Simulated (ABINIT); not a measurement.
# InPt: phonons with PBE

The system is InPt.

```
CELL_PARAMETERS angstrom
1.58244 0.91362 4.32863
-1.58244 0.91362 4.32863
0.00000 -1.82725 4.32863
ATOMIC_POSITIONS crystal
Pt 0.00000 0.00000 0.00000
In 0.50000 0.50000 0.50000
```

The cell comes from a database or a generator and needn't be the stable form of this composition.

* Program: ABINIT 10.8.3 (patched build)
* Task: phonons
* Functional: PBE
* Potentials or basis: JTH PAW PBE v2.0
* Cutoff: 435 eV
* k mesh: 12 × 12 × 12
* Occupations: gaussian, width 0.136 eV
* Spin: no spin polarisation
* Stop of the response cycle (tolvrs): 1e-08
* Acoustic sum rule (asr): 1
* Fine-grid cutoff: 870.764 eV

```yaml
Band_gap_on_the_k_mesh: none (metal or under the smearing width)
Highest_phonon_frequency_at_Γ: 172 cm⁻¹
```

Phonon frequencies in cm⁻¹ (negative: imaginary):
```
              q point      frequencies
(0.000, 0.000, 0.000)  0 0 0 95 95 172
```


 Spin-orbit coupling is left out, which matters for the levels of Pt.

Run time: the PBE phonon run behind this took 8.4 min (wall time) on 4 MPI ranks of AMD EPYC 7R43 (Zen 3). The host was shared with other jobs, which can slow a run.
